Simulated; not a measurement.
# LiF: a listed cell, distorted in several ways

Aim: see how energy, forces, stress and gap of LiF answer to moves of single atoms, random distortions, swapped elements, distortions that keep the symmetry. Nothing is relaxed unless a step says so.

Program: an electronic-structure code. Level of theory: DFT PBEsol, scalar-relativistic, plane waves, PAW. These are calculated values, not measurements.

1 further run of the same task is left out (set aside as unsound or not needed).

## 1. The starting structure

The structure is cubic, space group Fm-3m (No. 225). The conventional cell has a = 4.028 Å, b = 4.028 Å, c = 4.028 Å, α = 90.00°, β = 90.00°, γ = 90.00°. Around Li (site symmetry m-3m) lie 6 F at 2.01 Å. Around F (site symmetry m-3m) lie 6 Li at 2.01 Å.

As a file:

```cif
data_structure
_symmetry_space_group_name_H-M 'P 1'
_symmetry_Int_Tables_number 1
_cell_length_a 2.8482
_cell_length_b 2.8482
_cell_length_c 2.8482
_cell_angle_alpha 60.000
_cell_angle_beta 60.000
_cell_angle_gamma 60.000
_cell_volume 16.34
loop_
_atom_site_label
_atom_site_type_symbol
_atom_site_fract_x
_atom_site_fract_y
_atom_site_fract_z
_atom_site_occupancy
Li1 Li 0.00000 0.00000 0.00000 1
F1 F 0.50000 0.50000 0.50000 1
```

The structure comes from the Crystallography Open Database.

## 2. Substitution of an element, cell strained: F → Cl, first probe

The change: Cl takes all sites of F, and lengths are scaled by 1.146 as a first guess of the size; strain xx, yy, zz, yz, xz, xy = +4.8, +4.8, +4.8, +0.0, +0.0, +0.0 %.

input.yaml reads:

```yaml
crystal:
  lattice:
    - [0.0, 2.4188775771, 2.4188775771]
    - [2.4188775771, 0.0, 2.4188775771]
    - [2.4188775771, 2.4188775771, 0.0]
  atoms:
    - { symbol: Li, position: [0.0, 0.0, 0.0] }
    - { symbol: Cl, position: [0.5, 0.5, 0.5] }
basis:
  ecutwfc: 420
kpoints:
  mp_grid: { grid: [6, 6, 6] }
hamiltonian:
  xc: pbesol
scf:
  occupations: { method: gaussian, width: 0.1 }
output:
  forces: true
  stress: true
  eigenvalues: true
```

Command:

```bash
$ dft run input.yaml --threads 1 --pin off --max-ram 1331MiB --backend cpu --events-out ev --progress --plain --runs-dir out
```

The log of the run:

```text
Warning: RAYON_NUM_THREADS=1 ignored (pool sized by the plan → 1); use --threads N
Engine: dft, x86_64-unknown-linux-gnu
Pseudopotentials: kind: paw
Pseudopotential: Li, paw, valence charge 3, recommended cutoff 420 eV (normal), Li.paw
Pseudopotential: Cl, paw, valence charge 7, recommended cutoff 420 eV (normal), Cl.paw
Functional definition: PBEsol
  exchange = pbesol_x
  correlation = pbesol_c
Crystal: 2 atoms, lattice volume = 28.306 Å³
Basis set: ecut = 420 eV, 537 PW (Γ), exchange–correlation on 48×48×48 points (8 copies of the dense FFT grid, shifted against one another)
Bands: 9, of which v1, the nominal top of the filled ones, is band 5 counted from 1 (4 counted from 0)
Symmetry: 48 space group operations
Space group: Fm-3m (ITA 225), of the structure as read, at distance tolerance 3.0e-5 Å
k-points: 16 of 216
Non-local potential: Li, projectors of the file, l = 0: 3, l = 1: 2, l = 2: 1
Non-local potential: Cl, projectors of the file, l = 0: 2, l = 1: 2, l = 2: 2
PAW form: soft (Blöchl's): semilocal exchange-correlation on the pseudo side does not see the compensation charge
PAW frozen core: Cl, regenerated for the run's functional, and the local potential with it (the file was generated under x = pbe(κ = 0.804, μ = 0.2195149727645171), c = pbe(β = 0.06672455060314922))
PAW one-centre angular grid: Li, 110 points (default); XC on 64 Gauss nodes
PAW one-centre angular grid: Cl, 110 points (default); XC on 64 Gauss nodes
Initial density: superposition of atomic densities (neutral atoms: chi_scale 0, normalization atom), corrected by the library's trained network
Initial wavefunctions: pseudopotential atomic-orbital guess
Functional: x = pbesol(κ = 0.804, μ = 0.12345679012345678), c = pbesol(β = 0.046)
SCF iter   1: F=—  HF=-1267.408815 eV  |F-HF|=—  |Δ(HF+E_count)|=         —  Δρ=3.84e-3  dr2=4.74e-3  ethr=1.77e-3  ⟨swp⟩=5.9  Hψ=1018  notcnv=0
preconditioner: auto → none  [insulator: Δε(μ)=6.639 eV  Ē_g=14.857 eV  σ=0.100 eV  W_gap=1.00  n_scr=8 (ndim 8)  ℏωp=19.7 eV  f_vac=0.000  D(μ)=0.00/eV (n_scr^D=0)  ε∞_Penn≈2.8]
SCF iter   2: F=—  HF=-1267.406443 eV  |F-HF|=—  |Δ(HF+E_count)|=   2.37e-3  Δρ=1.43e-3  dr2=4.30e-4  ethr=4.74e-5  ⟨swp⟩=2.3  Hψ=339  notcnv=0
SCF iter   3: F=—  HF=-1267.406326 eV  |F-HF|=—  |Δ(HF+E_count)|=   1.16e-4  Δρ=3.26e-4  dr2=1.43e-5  ethr=4.30e-6  ⟨swp⟩=2.6  Hψ=223  notcnv=0
SCF iter   4: F=—  HF=-1267.406341 eV  |F-HF|=—  |Δ(HF+E_count)|=   1.43e-5  Δρ=8.12e-5  dr2=2.82e-6  ethr=1.43e-7  ⟨swp⟩=2.3  Hψ=207  notcnv=0
SCF iter   5: F=—  HF=-1267.406341 eV  |F-HF|=—  |Δ(HF+E_count)|=   1.86e-7  Δρ=8.22e-5  dr2=2.60e-6  ethr=2.82e-8  ⟨swp⟩=2.0  Hψ=208  notcnv=0
SCF iter   6: F=—  HF=-1267.406340 eV  |F-HF|=—  |Δ(HF+E_count)|=   7.48e-7  Δρ=3.89e-5  dr2=5.88e-7  ethr=2.60e-8  ⟨swp⟩=1.4  Hψ=161  notcnv=0
SCF iter   7: F=-1267.406340 eV  HF=-1267.406340 eV  |F-HF|=2.08e-8  |Δ(HF+E_count)|=   2.02e-7  Δρ=8.63e-6  dr2=2.86e-8  ethr=1.00e-9  ⟨swp⟩=2.4  Hψ=499  notcnv=0
SCF 1 converged in 7 iterations: F = -1267.406340 eV  dr2 = 2.86e-8
SCF converged after 7 iterations
Free energy (F): -1267.406340 eV
Harris-Foulkes:  -1267.406340 eV  (|F-HF|=2.08e-8)
Internal energy: -1267.406340 eV  (E = F + TS)
E sigma→0 (E₀):  -1267.406340 eV
Fermi energy:    6.687792 eV
--- Per-component energies (eV) ---
  E_band       = -88.517382
  E_kinetic    = 185.623047
  E_local      = -287.340864  (includes V_loc(G=0)·N_el)
  E_nonlocal   = -3.960741
  E_hartree    = 81.795441
  E_xc         = -118.122954
  E_vxc        = -137.218241  (∫ρ·V_xc dr)
  E_paw        = -661.602842  (= ΣΔE_a)
  E_vpaw       = -9.209507  (= ΣTr[D̂ρ^β])
  E_aug_tail   = 0.000114  (compensation charges beyond the density's cutoff)
  E_ewald      = -463.875972
  E_core_change = 0.078432  (= ΣΔE_core)
  E_smearing   = -0.000000  (= −TS)
  E_closure    = -0.000000  (closes the sum)
  Σ components = -1267.406340   (vs F -1267.406340, Δ=0.00e0)
--- Forces (eV/Å), atoms counted from 1 ---
  atom   1  Li    -0.00000000     0.00000000     0.00000000
  atom   2  Cl     0.00000000     0.00000000    -0.00000000
  max |Σ_I F_I| component: 4.21e-30 eV/Å
--- Stress (GPa, compression-positive) ---
        6.498928      -0.000000       0.000000
        0.000000       6.498928       0.000000
       -0.000000       0.000000       6.498928
  P = ⅓ Tr σ = 6.4989 GPa (64.989 kbar)
--- Band table (eV; the first three rows and the last of 16) ---
  k-point 0: bands = ["-39.2745", "-10.7680", "3.3450", "3.3450", "3.3450", "10.6094", "15.0552", "15.0552", "15.0552"]
  k-point 1: bands = ["-39.2726", "-10.5802", "2.2343", "3.2483", "3.2483", "11.1735", "14.3411", "14.8198", "14.8198"]
  k-point 2: bands = ["-39.2689", "-10.1575", "0.4615", "3.0746", "3.0746", "10.5069", "13.2539", "13.2539", "16.2086"]
  k-point 15: bands = ["-39.2648", "-9.5232", "-0.0657", "1.0771", "1.9078", "12.3346", "12.5825", "15.1897", "15.5578"]
```

It took 0.35 s on 1 thread of an x86-64 CPU, shared host; peak memory 0.28 GiB.

## 3. Substitution of an element, cell strained: F → Cl

Changes to input.yaml since step 2:

```diff
@@ -11,3 +11,3 @@
 kpoints:
-  mp_grid: { grid: [6, 6, 6] }
+  mp_grid: { grid: [8, 8, 8] }
 hamiltonian:
@@ -15,3 +15,3 @@
 scf:
-  occupations: { method: gaussian, width: 0.1 }
+  occupations: { method: gaussian, width: 0.02 }
 output:
@@ -20 +20,2 @@
   eigenvalues: true
+  populations: true
```

Command:

```bash
$ dft run input.yaml --threads 1 --pin off --max-ram 1331MiB --backend cpu --events-out ev --progress --plain --runs-dir out
```

The log of the run:

```text
Warning: RAYON_NUM_THREADS=1 ignored (pool sized by the plan → 1); use --threads N
[... 7 set-up lines as earlier in the session ...]
Crystal: 2 atoms, lattice volume = 28.306 Å³
Basis set: ecut = 420 eV, 537 PW (Γ), exchange–correlation on 48×48×48 points (8 copies of the dense FFT grid, shifted against one another)
Bands: 9, of which v1, the nominal top of the filled ones, is band 5 counted from 1 (4 counted from 0)
[... 2 set-up lines as earlier in the session ...]
k-points: 29 of 512
[... 9 set-up lines as earlier in the session ...]
SCF iter   1: F=—  HF=-1267.409137 eV  |F-HF|=—  |Δ(HF+E_count)|=         —  Δρ=4.02e-3  dr2=5.31e-3  ethr=1.77e-3  ⟨swp⟩=7.0  Hψ=1880  notcnv=0
preconditioner: auto → none  [insulator: Δε(μ)=6.639 eV  Ē_g=14.859 eV  σ=0.020 eV  W_gap=1.00  n_scr=8 (ndim 8)  ℏωp=19.7 eV  f_vac=0.000  D(μ)=0.00/eV (n_scr^D=0)  ε∞_Penn≈2.8]
SCF iter   2: F=—  HF=-1267.406804 eV  |F-HF|=—  |Δ(HF+E_count)|=   2.33e-3  Δρ=1.38e-3  dr2=3.38e-4  ethr=5.31e-5  ⟨swp⟩=2.8  Hψ=716  notcnv=0
SCF iter   3: F=—  HF=-1267.406710 eV  |F-HF|=—  |Δ(HF+E_count)|=   9.43e-5  Δρ=3.65e-4  dr2=1.86e-5  ethr=3.38e-6  ⟨swp⟩=2.8  Hψ=408  notcnv=0
SCF iter   4: F=—  HF=-1267.406725 eV  |F-HF|=—  |Δ(HF+E_count)|=   1.46e-5  Δρ=3.82e-5  dr2=3.38e-7  ethr=1.86e-7  ⟨swp⟩=2.0  Hψ=290  notcnv=0
iter 5 did not close the SCF: its close was put off for the readings that it lacked (scf_convergence_deferred on its scf_iter line)
SCF iter   5: F=-1267.406725 eV  HF=-1267.406725 eV  |F-HF|=1.58e-8  |Δ(HF+E_count)|=   2.00e-7  Δρ=8.56e-6  dr2=2.27e-8  ethr=3.38e-9  ⟨swp⟩=2.0  Hψ=376  notcnv=0
SCF iter   6: F=-1267.406725 eV  HF=-1267.406725 eV  |F-HF|=6.37e-12  |Δ(HF+E_count)|=   8.24e-9  Δρ=3.64e-7  dr2=2.89e-11  ethr=2.27e-10  ⟨swp⟩=2.0  Hψ=803  notcnv=0
SCF 1 converged in 6 iterations: F = -1267.406725 eV  dr2 = 2.89e-11
SCF converged after 6 iterations
Free energy (F): -1267.406725 eV
Harris-Foulkes:  -1267.406725 eV  (|F-HF|=6.37e-12)
Internal energy: -1267.406725 eV  (E = F + TS)
E sigma→0 (E₀):  -1267.406725 eV
Fermi energy:    6.687799 eV
--- Per-component energies (eV) ---
  E_band       = -88.519328
  E_kinetic    = 185.617872
  E_local      = -287.333271  (includes V_loc(G=0)·N_el)
  E_nonlocal   = -3.961262
  E_hartree    = 81.791315
  E_xc         = -118.121804
  E_vxc        = -137.216772  (∫ρ·V_xc dr)
  E_paw        = -661.602148  (= ΣΔE_a)
  E_vpaw       = -9.208682  (= ΣTr[D̂ρ^β])
  E_aug_tail   = 0.000114  (compensation charges beyond the density's cutoff)
  E_ewald      = -463.875972
  E_core_change = 0.078432  (= ΣΔE_core)
  E_smearing   = -0.000000  (= −TS)
  E_closure    = 0.000000  (closes the sum)
  Σ components = -1267.406725   (vs F -1267.406725, Δ=0.00e0)
--- Forces (eV/Å), atoms counted from 1 ---
  atom   1  Li    -0.00000000     0.00000000    -0.00000000
  atom   2  Cl     0.00000000    -0.00000000     0.00000000
  max |Σ_I F_I| component: 9.26e-30 eV/Å
--- Stress (GPa, compression-positive) ---
        6.489100       0.000000      -0.000000
       -0.000000       6.489100       0.000000
       -0.000000       0.000000       6.489100
  P = ⅓ Tr σ = 6.4891 GPa (64.891 kbar)
--- Band table (eV; the first three rows and the last of 29) ---
  k-point 0: bands = ["-39.2743", "-10.7683", "3.3447", "3.3447", "3.3447", "10.6093", "15.0551", "15.0551", "15.0551"]
  k-point 1: bands = ["-39.2732", "-10.6599", "2.6647", "3.2872", "3.2872", "11.0523", "14.4140", "15.0896", "15.0896"]
  k-point 2: bands = ["-39.2706", "-10.3780", "1.3008", "3.1582", "3.1582", "10.9677", "13.9753", "13.9753", "14.9659"]
  k-point 28: bands = ["-39.2646", "-9.5280", "0.4592", "0.4592", "1.9290", "13.3583", "13.7171", "14.0627", "14.0627"]
--- Löwdin populations: 2 sites ---
  site symbol       q [e]
     0     Li      2.3242
     1     Cl      7.6029
  spilling = 0.007294 (of n_electrons = 10.000000)
```

Wall time 0.49 s (1 thread of an x86-64 CPU, shared host); peak memory 0.3 GiB.

Site by site:

```tsv
atom	Löwdin electrons
Li1	2.32
Cl2	7.60
```

## 4. Random moves and strain, cell strained

The change: strain xx, yy, zz, yz, xz, xy = -3.5, -3.5, -3.4, +0.1, -0.1, +0.5 %; atoms moved by 0.10 Å root mean square, at most 0.10 Å.

input.yaml reads:

```yaml
crystal:
  lattice:
    - [0.00900258, 1.94550386, 1.94626918]
    - [1.94252314, 0.0111777, 1.94409406]
    - [1.95366056, 1.95446616, 4.028e-05]
  atoms:
    - { symbol: Li, position: [-0.0165044687, 0.0359533267, 0.0091310824] }
    - { symbol: F, position: [0.5165044687, 0.4640466733, 0.4908689176] }
basis:
  ecutwfc: 420
kpoints:
  mp_grid: { grid: [10, 10, 10] }
hamiltonian:
  xc: pbesol
scf:
  occupations: { method: gaussian, width: 0.02 }
output:
  forces: true
  stress: true
  eigenvalues: true
```

Command:

```bash
$ dft run input.yaml --threads 1 --pin off --max-ram 1331MiB --backend cpu --events-out ev --progress --plain --runs-dir out
```

The log of the run:

```text
Warning: RAYON_NUM_THREADS=1 ignored (pool sized by the plan → 1); use --threads N
[... 3 set-up lines as earlier in the session ...]
Pseudopotential: F, paw, valence charge 7, recommended cutoff 420 eV (normal), F.paw
[... 3 set-up lines as earlier in the session ...]
Crystal: 2 atoms, lattice volume = 14.702 Å³
Basis set: ecut = 420 eV, 283 PW (Γ), exchange–correlation on 40×40×40 points (8 copies of the dense FFT grid, shifted against one another)
Bands: 9, of which v1, the nominal top of the filled ones, is band 5 counted from 1 (4 counted from 0)
Symmetry: 1 space group operations
Space group: P1 (ITA 1), of the structure as read, at distance tolerance 2.4e-5 Å
k-points: 504 of 1000 (time reversal used)
[... 1 set-up line as earlier in the session ...]
Non-local potential: F, projectors of the file, l = 0: 2, l = 1: 2, l = 2: 1
[... 1 set-up line as earlier in the session ...]
PAW frozen core: F, regenerated for the run's functional, and the local potential with it (the file was generated under x = pbe(κ = 0.804, μ = 0.2195149727645171), c = pbe(β = 0.06672455060314922))
[... 1 set-up line as earlier in the session ...]
PAW one-centre angular grid: F, 110 points (default); XC on 64 Gauss nodes
[... 3 set-up lines as earlier in the session ...]
SCF iter   1: F=—  HF=-1006.479328 eV  |F-HF|=—  |Δ(HF+E_count)|=         —  Δρ=1.63e-2  dr2=2.36e-2  ethr=1.77e-3  ⟨swp⟩=5.8  Hψ=28374  notcnv=0
preconditioner: auto → none  [insulator: Δε(μ)=9.635 eV  Ē_g=23.580 eV  σ=0.020 eV  W_gap=1.00  n_scr=0 (ndim 8)  ℏωp=27.4 eV  f_vac=0.000  D(μ)=0.00/eV (n_scr^D=0)  ε∞_Penn≈2.3]
SCF iter   2: F=—  HF=-1006.471713 eV  |F-HF|=—  |Δ(HF+E_count)|=   7.61e-3  Δρ=5.64e-3  dr2=2.08e-3  ethr=2.36e-4  ⟨swp⟩=2.9  Hψ=12514  notcnv=0
SCF iter   3: F=—  HF=-1006.470922 eV  |F-HF|=—  |Δ(HF+E_count)|=   7.91e-4  Δρ=8.83e-4  dr2=4.90e-5  ethr=2.08e-5  ⟨swp⟩=2.5  Hψ=8225  notcnv=0
SCF iter   4: F=—  HF=-1006.470896 eV  |F-HF|=—  |Δ(HF+E_count)|=   2.55e-5  Δρ=1.36e-4  dr2=7.13e-7  ethr=4.90e-7  ⟨swp⟩=3.0  Hψ=7041  notcnv=0
iter 5 did not close the SCF: its close was put off for the readings that it lacked (scf_convergence_deferred on its scf_iter line)
SCF iter   5: F=-1006.470897 eV  HF=-1006.470897 eV  |F-HF|=6.48e-8  |Δ(HF+E_count)|=   4.28e-7  Δρ=3.05e-5  dr2=9.20e-8  ethr=7.13e-9  ⟨swp⟩=2.3  Hψ=6394  notcnv=0
SCF iter   6: F=-1006.470897 eV  HF=-1006.470897 eV  |F-HF|=2.97e-10  |Δ(HF+E_count)|=   1.95e-8  Δρ=2.52e-6  dr2=5.77e-10  ethr=9.20e-10  ⟨swp⟩=2.0  Hψ=13778  notcnv=0
SCF 1 converged in 6 iterations: F = -1006.470897 eV  dr2 = 5.77e-10
SCF converged after 6 iterations
Free energy (F): -1006.470897 eV
Harris-Foulkes:  -1006.470897 eV  (|F-HF|=2.97e-10)
Internal energy: -1006.470897 eV  (E = F + TS)
E sigma→0 (E₀):  -1006.470897 eV
Fermi energy:    6.733447 eV
--- Per-component energies (eV) ---
  E_band       = -109.279551
  E_kinetic    = 231.573433
  E_local      = -611.776466  (includes V_loc(G=0)·N_el)
  E_nonlocal   = 41.108879
  E_hartree    = 212.530558
  E_xc         = -90.744843
  E_vxc        = -117.199558  (∫ρ·V_xc dr)
  E_paw        = -213.728155  (= ΣΔE_a)
  E_vpaw       = -78.049611  (= ΣTr[D̂ρ^β])
  E_aug_tail   = 0.002009  (compensation charges beyond the density's cutoff)
  E_ewald      = -575.478754
  E_core_change = 0.042443  (= ΣΔE_core)
  E_smearing   = -0.000000  (= −TS)
  E_closure    = -0.000000  (closes the sum)
  Σ components = -1006.470897   (vs F -1006.470897, Δ=0.00e0)
--- Forces (eV/Å), atoms counted from 1 ---
  atom   1  Li    -0.57908222     0.05870016    -0.17790190
  atom   2  F      0.57907483    -0.05869899     0.17790064
  max |Σ_I F_I| component: 7.39e-6 eV/Å
--- Stress (GPa, compression-positive) ---
       14.443800      -0.460638      -0.541822
       -0.460645       7.362107       0.003580
       -0.541798       0.003582       8.384443
  P = ⅓ Tr σ = 10.0635 GPa (100.635 kbar)
--- Band table (eV; the first three rows and the last of 504) ---
  k-point 0: bands = ["-38.1754", "-18.3605", "1.7132", "1.7910", "1.8384", "11.6285", "25.7240", "25.7851", "26.8751"]
  k-point 1: bands = ["-38.1656", "-18.3191", "1.4035", "1.7631", "1.7997", "11.9110", "23.7070", "25.2193", "25.8146"]
  k-point 2: bands = ["-38.1400", "-18.2072", "0.6427", "1.6908", "1.7171", "12.5194", "21.2727", "23.9387", "24.3256"]
  k-point 503: bands = ["-38.0750", "-17.8701", "-1.1099", "1.4679", "1.5507", "13.0452", "19.2903", "21.5067", "21.9454"]
```

Wall time 3.5 s (1 thread of an x86-64 CPU, shared host); peak memory 0.39 GiB.

## 5. One element swapped, cell strained: F → Br, first probe

What differs from the listed cell: Br takes all sites of F, and lengths are scaled by 1.204 as a first guess of the size; strain xx, yy, zz, yz, xz, xy = -0.8, -0.8, -0.8, +0.0, +0.0, +0.0 %.

input.yaml reads:

```yaml
crystal:
  lattice:
    - [0.0, 2.4067600032, 2.4067600032]
    - [2.4067600032, 0.0, 2.4067600032]
    - [2.4067600032, 2.4067600032, 0.0]
  atoms:
    - { symbol: Li, position: [0.0, 0.0, 0.0] }
    - { symbol: Br, position: [0.5, 0.5, 0.5] }
basis:
  ecutwfc: 420
kpoints:
  mp_grid: { grid: [6, 6, 6] }
hamiltonian:
  xc: pbesol
scf:
  occupations: { method: gaussian, width: 0.1 }
output:
  forces: true
  stress: true
  eigenvalues: true
```

Command:

```bash
$ dft run input.yaml --threads 1 --pin off --max-ram 1331MiB --backend cpu --events-out ev --progress --plain --runs-dir out
```

The log of the run:

```text
[... 31 lines left out ...]
SCF 1 converged in 7 iterations: F = -2942.001405 eV  dr2 = 2.57e-9
SCF converged after 7 iterations
Free energy (F): -2942.001405 eV
Harris-Foulkes:  -2942.001405 eV  (|F-HF|=1.76e-9)
Internal energy: -2942.001405 eV  (E = F + TS)
E sigma→0 (E₀):  -2942.001405 eV
Fermi energy:    9.200214 eV
--- Per-component energies (eV) ---
  E_band       = -66.332999
  E_kinetic    = 162.497831
  E_local      = -235.709035  (includes V_loc(G=0)·N_el)
  E_nonlocal   = 38.752455
  E_hartree    = 57.009942
  E_xc         = -275.929060
  E_vxc        = -122.509705  (∫ρ·V_xc dr)
  E_paw        = -2222.504310  (= ΣΔE_a)
  E_vpaw       = -23.384894  (= ΣTr[D̂ρ^β])
  E_aug_tail   = 0.000002  (compensation charges beyond the density's cutoff)
  E_ewald      = -466.211499
  E_core_change = 0.092270  (= ΣΔE_core)
  E_smearing   = -0.000000  (= −TS)
  E_closure    = 0.000000  (closes the sum)
  Σ components = -2942.001405   (vs F -2942.001405, Δ=0.00e0)
--- Forces (eV/Å), atoms counted from 1 ---
  atom   1  Li    -0.00000000     0.00000000    -0.00000000
  atom   2  Br     0.00000000    -0.00000000     0.00000000
  max |Σ_I F_I| component: 8.79e-31 eV/Å
--- Stress (GPa, compression-positive) ---
       21.900540      -0.000000       0.000000
       -0.000000      21.900540      -0.000000
       -0.000000      -0.000000      21.900540
  P = ⅓ Tr σ = 21.9005 GPa (219.005 kbar)
--- Band table (eV; the first three rows and the last of 16) ---
  k-point 0: bands = ["-37.1951", "-8.9869", "6.4112", "6.4112", "6.4112", "13.6507", "16.9095", "16.9095", "16.9095"]
  k-point 1: bands = ["-37.1928", "-8.7404", "4.7982", "6.2618", "6.2618", "13.8335", "16.6547", "16.6547", "16.7928"]
  k-point 2: bands = ["-37.1880", "-8.1643", "2.3829", "6.0067", "6.0067", "12.5325", "14.8635", "14.8635", "19.7800"]
  k-point 15: bands = ["-37.1827", "-7.2421", "1.6087", "3.0739", "4.2427", "14.2219", "14.5533", "17.6117", "19.0765"]
```

It took 0.35 s on 1 thread of an x86-64 CPU, shared host; peak memory 0.29 GiB.

(Continued in part 2 of 2.)
